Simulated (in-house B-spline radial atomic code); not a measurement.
# At⁵¹⁺: excited configurations

How much energy does it take to promote electrons of At⁵¹⁺ to other shells? Each configuration is solved by itself and compared with the reference.

Program: in-house B-spline radial atomic code version 1. Level of theory: Dirac-Hartree-Fock, average of configuration, Fermi nucleus, basis-set limit. These are calculated values, not measurements, unless marked.

## (1) What is computed

```
element       : astatine (Z = 85)
charge        : +51
electrons     : 34
configuration : [Ar] 3d10 4s2 4p4
Hamiltonian   : Dirac-Coulomb
nucleus       : Fermi, rms radius 5.539 fm
```

The outer shells:

[Ar] 3d10 4s2 4p4
```
[Ar] core
3d [↑↓][↑↓][↑↓][↑↓][↑↓]
4s [↑↓]
4p [↑↓][↑ ][↑ ]
```

The boxes draw the filling by Hund's rule, which heavy ions in jj coupling don't follow; these runs average over all states of the configuration.

Settings of the run:

```ini
Z = 85
electrons = 34.0
configuration = [Ar] 3d10 4s2 4p4
hamiltonian = dirac
method = hf
spin_polarised = False
nucleus = fermi
rms_radius = 5.539118752509976
mass_number = 210
atomic_mass = 209.987147423
speed_of_light = 137.035999084
```

This reference run was done before. Its total energy is -20975.839625 hartree, and its levels are (the highest eight at most):

```
orbital  occupation  energy (eV)  <r> (bohr)
  3s1/2           2     -6988.19      0.1624
  3p1/2           2     -6679.48      0.1533
  3p3/2           4     -6061.50      0.1688
  3d3/2           4     -5577.74      0.1462
  3d5/2           6     -5447.77      0.1509
  4s1/2           2     -3319.12      0.3261
  4p1/2     1.33333     -3182.43      0.3214
  4p3/2     2.66667     -2979.18      0.3437
```

## (2) Run with [Ar] 3d10 4s1 4p4 7d1

Settings: those of step 1 with these lines changed.

```diff
@@ -2,3 +2,3 @@
 electrons = 34.0
-configuration = [Ar] 3d10 4s2 4p4
+configuration = [Ar] 3d10 4s1 4p4 7d1
 hamiltonian = dirac
```

From the run's result record (rounded, not every field):

```text
{
  "status": "converged",
  "iterations": 8,
  "energy [hartree]": {"total": -20884.0942821, "kinetic": 24922.672168, "nuclear": -49366.3764978, "coulomb": 3852.3263949, "exact_exchange": -292.716347176},
  "breit [hartree]": {"gaunt": 30.1042, "retardation": -3.105214, "frequency_dependence": -0.6745105},
  "qed [hartree]": {"self_energy": 24.18559, "uehling": -5.386765, "wichmann_kroll": 0.2601401},
  "recoil [hartree]": 0.03403412,
  "total_with_corrections [hartree]": -20838.6768034,
  "orbitals [hartree, bohr; first row names the columns]": [
    ["name", "occ", "eps", "<r>"],
    ["1s1/2", 2.0, -3646.3032, 0.015288],
    ["2s1/2", 2.0, -750.77171, 0.063465],
    ["2p1/2", 2.0, -725.16289, 0.051943],
    ["2p3/2", 4.0, -629.19554, 0.061154],
    ["3s1/2", 2.0, -258.88543, 0.16247],
    ["3p1/2", 2.0, -247.65028, 0.15318],
    ["3p3/2", 4.0, -224.89375, 0.16864],
    ["3d3/2", 4.0, -207.19935, 0.146],
    ["3d5/2", 6.0, -202.40914, 0.15069],
    ["4s1/2", 1.0, -123.69776, 0.32476],
    ["4p1/2", 1.3333, -118.38252, 0.32019],
    ["4p3/2", 2.6667, -110.84144, 0.34245],
    ["7d3/2", 0.4, -30.356812, 1.229],
    ["7d5/2", 0.6, -30.111124, 1.2395]
  ],
  "sum_r [bohr^k]": {"-1": 580.8573, "1": 6.200118, "2": 2.882366},
  "energy_minus_base [hartree]": 91.7453431,
  "energy_minus_base_with_corrections [hartree]": 91.5479828
}
```

Wall time 0.61 s (1 thread, shared host).

energy_minus_base is the energy less that of the reference run.

## (3) Run with [Ar] 3d10 4s2 4p3 7p1

Settings: those of step 2 with these lines changed.

```diff
@@ -2,3 +2,3 @@
 electrons = 34.0
-configuration = [Ar] 3d10 4s1 4p4 7d1
+configuration = [Ar] 3d10 4s2 4p3 7p1
 hamiltonian = dirac
```

Result record:

```text
{
  "status": "converged",
  "iterations": 8,
  "energy [hartree]": {"total": -20895.789679, "kinetic": 24950.7887692, "nuclear": -49407.7748168, "coulomb": 3855.54075686, "exact_exchange": -294.344388304},
  "breit [hartree]": {"gaunt": 30.0872, "retardation": -3.097406, "frequency_dependence": -0.6676849},
  "qed [hartree]": {"self_energy": 24.29052, "uehling": -5.411739, "wichmann_kroll": 0.2612755},
  "recoil [hartree]": 0.03417487,
  "total_with_corrections [hartree]": -20850.2933396,
  "orbitals [hartree, bohr; first row names the columns]": [
    ["name", "occ", "eps", "<r>"],
    ["1s1/2", 2.0, -3646.2486, 0.015287],
    ["2s1/2", 2.0, -750.77834, 0.063455],
    ["2p1/2", 2.0, -725.10393, 0.051944],
    ["2p3/2", 4.0, -629.13809, 0.061154],
    ["3s1/2", 2.0, -258.9001, 0.1623],
    ["3p1/2", 2.0, -247.56489, 0.15319],
    ["3p3/2", 4.0, -224.81098, 0.16866],
    ["3d3/2", 4.0, -207.1254, 0.146],
    ["3d5/2", 6.0, -202.33562, 0.15069],
    ["4s1/2", 2.0, -123.34482, 0.32501],
    ["4p1/2", 1.0, -118.5181, 0.32015],
    ["4p3/2", 2.0, -110.99028, 0.34225],
    ["7p1/2", 0.33333, -32.633006, 1.1784],
    ["7p3/2", 0.66667, -31.535994, 1.22]
  ],
  "sum_r [bohr^k]": {"-1": 581.3447, "1": 6.160565, "2": 2.785732},
  "energy_minus_base [hartree]": 80.0499461,
  "energy_minus_base_with_corrections [hartree]": 79.9314466
}
```

Wall time 0.57 s (1 thread, shared host).

## (4) [Ar] 3d9 4s2 4p4 4f1

Settings: those of step 3 with these lines changed.

```diff
@@ -2,3 +2,3 @@
 electrons = 34.0
-configuration = [Ar] 3d10 4s2 4p3 7p1
+configuration = [Ar] 3d9 4s2 4p4 4f1
 hamiltonian = dirac
```

Result record:

```text
{
  "status": "converged",
  "iterations": 8,
  "energy [hartree]": {"total": -20866.684136, "kinetic": 24929.7498593, "nuclear": -49360.5096861, "coulomb": 3852.87722145, "exact_exchange": -288.801530538},
  "breit [hartree]": {"gaunt": 29.99795, "retardation": -3.093396, "frequency_dependence": -0.6723175},
  "qed [hartree]": {"self_energy": 24.30897, "uehling": -5.414322, "wichmann_kroll": 0.2614148},
  "recoil [hartree]": 0.03420419,
  "total_with_corrections [hartree]": -20821.2616319,
  "orbitals [hartree, bohr; first row names the columns]": [
    ["name", "occ", "eps", "<r>"],
    ["1s1/2", 2.0, -3646.9488, 0.015288],
    ["2s1/2", 2.0, -751.51936, 0.063431],
    ["2p1/2", 2.0, -725.88271, 0.051921],
    ["2p3/2", 4.0, -629.87294, 0.061115],
    ["3s1/2", 2.0, -258.50317, 0.16193],
    ["3p1/2", 2.0, -247.23221, 0.15277],
    ["3p3/2", 4.0, -224.34058, 0.1682],
    ["3d3/2", 3.6, -207.08152, 0.14542],
    ["3d5/2", 5.4, -202.24875, 0.15008],
    ["4s1/2", 2.0, -122.54173, 0.32485],
    ["4p1/2", 1.3333, -117.55349, 0.31999],
    ["4p3/2", 2.6667, -110.00974, 0.34226],
    ["4f5/2", 0.42857, -93.031808, 0.30089],
    ["4f7/2", 0.57143, -92.563682, 0.30351]
  ],
  "sum_r [bohr^k]": {"-1": 580.7887, "1": 5.433346, "2": 1.360095},
  "energy_minus_base [hartree]": 109.155489,
  "energy_minus_base_with_corrections [hartree]": 108.963154
}
```

Run time: 0.67 s. Hardware: 1 thread, shared host.

## (5) [Ar] 3d10 4s2 4p3 8p1

Settings: those of step 4 with these lines changed.

```diff
@@ -2,3 +2,3 @@
 electrons = 34.0
-configuration = [Ar] 3d9 4s2 4p4 4f1
+configuration = [Ar] 3d10 4s2 4p3 8p1
 hamiltonian = dirac
```

Result record:

```text
{
  "status": "converged",
  "iterations": 8,
  "energy [hartree]": {"total": -20887.8492339, "kinetic": 24942.2626379, "nuclear": -49382.9558711, "coulomb": 3847.13151792, "exact_exchange": -294.287518581},
  "breit [hartree]": {"gaunt": 30.07887, "retardation": -3.095961, "frequency_dependence": -0.6674002},
  "qed [hartree]": {"self_energy": 24.28992, "uehling": -5.411725, "wichmann_kroll": 0.2612739},
  "recoil [hartree]": 0.03416415,
  "total_with_corrections [hartree]": -20842.360092,
  "orbitals [hartree, bohr; first row names the columns]": [
    ["name", "occ", "eps", "<r>"],
    ["1s1/2", 2.0, -3646.5359, 0.015287],
    ["2s1/2", 2.0, -751.04753, 0.063454],
    ["2p1/2", 2.0, -725.37595, 0.051944],
    ["2p3/2", 4.0, -629.40732, 0.061154],
    ["3s1/2", 2.0, -259.14903, 0.16229],
    ["3p1/2", 2.0, -247.81478, 0.15318],
    ["3p3/2", 4.0, -225.05835, 0.16865],
    ["3d3/2", 4.0, -207.37733, 0.14599],
    ["3d5/2", 6.0, -202.58674, 0.15068],
    ["4s1/2", 2.0, -123.5693, 0.32497],
    ["4p1/2", 1.0, -118.74271, 0.32011],
    ["4p3/2", 2.0, -111.21203, 0.3422],
    ["8p1/2", 0.33333, -24.436468, 1.5788],
    ["8p3/2", 0.66667, -23.723385, 1.6269]
  ],
  "sum_r [bohr^k]": {"-1": 581.0527, "1": 6.564861, "2": 4.056241},
  "energy_minus_base [hartree]": 87.9903913,
  "energy_minus_base_with_corrections [hartree]": 87.8646942
}
```

Run time: 1.1 s. Hardware: 1 thread, shared host.

## (6) Configuration [Ar] 3d10 4s2 4p3 6p1

Settings: those of step 5 with these lines changed.

```diff
@@ -2,3 +2,3 @@
 electrons = 34.0
-configuration = [Ar] 3d10 4s2 4p3 8p1
+configuration = [Ar] 3d10 4s2 4p3 6p1
 hamiltonian = dirac
```

Result record:

```text
{
  "status": "converged",
  "iterations": 8,
  "energy [hartree]": {"total": -20908.4702071, "kinetic": 24964.5397757, "nuclear": -49447.0121724, "coulomb": 3868.46464776, "exact_exchange": -294.462458155},
  "breit [hartree]": {"gaunt": 30.10284, "retardation": -3.100089, "frequency_dependence": -0.668216},
  "qed [hartree]": {"self_energy": 24.29163, "uehling": -5.411765, "wichmann_kroll": 0.2612785},
  "recoil [hartree]": 0.03418867,
  "total_with_corrections [hartree]": -20862.960337,
  "orbitals [hartree, bohr; first row names the columns]": [
    ["name", "occ", "eps", "<r>"],
    ["1s1/2", 2.0, -3645.7958, 0.015287],
    ["2s1/2", 2.0, -750.35943, 0.063456],
    ["2p1/2", 2.0, -724.67976, 0.051945],
    ["2p3/2", 4.0, -628.71913, 0.061156],
    ["3s1/2", 2.0, -258.51967, 0.16231],
    ["3p1/2", 2.0, -247.18275, 0.1532],
    ["3p3/2", 4.0, -224.43359, 0.16867],
    ["3d3/2", 4.0, -206.73916, 0.14602],
    ["3d5/2", 6.0, -201.9509, 0.15071],
    ["4s1/2", 2.0, -123.01242, 0.3251],
    ["4p1/2", 1.0, -118.18574, 0.32021],
    ["4p3/2", 2.0, -110.66352, 0.34233],
    ["6p1/2", 0.33333, -45.79378, 0.8357],
    ["6p3/2", 0.66667, -43.977027, 0.87104]
  ],
  "sum_r [bohr^k]": {"-1": 581.8063, "1": 5.814382, "2": 1.986641},
  "energy_minus_base [hartree]": 67.3694181,
  "energy_minus_base_with_corrections [hartree]": 67.2644492
}
```

Run time: 0.56 s. Hardware: 1 thread, shared host.

## (7) All configurations in order

| net move | configuration | energy above the reference (eV) | with Breit, QED, recoil (eV) | largest <r> (bohr) |
| --- | --- | --- | --- | --- |
| 4p → 6p | [Ar] 3d10 4s2 4p3 6p1 | 1833.22 | 1830.36 | 0.871 |
| 4p → 7p | [Ar] 3d10 4s2 4p3 7p1 | 2178.27 | 2175.05 | 1.22 |
| 4p → 8p | [Ar] 3d10 4s2 4p3 8p1 | 2394.34 | 2390.92 | 1.63 |
| 4s → 7d | [Ar] 3d10 4s1 4p4 7d1 | 2496.52 | 2491.15 | 1.24 |
| 3d → 4f | [Ar] 3d9 4s2 4p4 4f1 | 2970.27 | 2965.04 | 0.342 |

Quantum defects of the promoted electron, δ = n − ζ/√(−2ε) with ζ = 52 and ε its orbital energy in hartree:

| promotion | δ |
| --- | --- |
| 4p → 6p | 0.493 |
| 4p → 7p | 0.490 |
| 4p → 8p | 0.488 |
| 4s → 7d | 0.310 |

The lowest of them is 4p → 6p at 1833.22 eV and the highest 3d → 4f at 2970.27 eV. Two partly filled shells share a symmetry and can mix in the average, which may lower the energy, for: 4p → 6p; 4p → 7p; 4p → 8p. These are averages over configurations, without correlation, not spectroscopic levels.
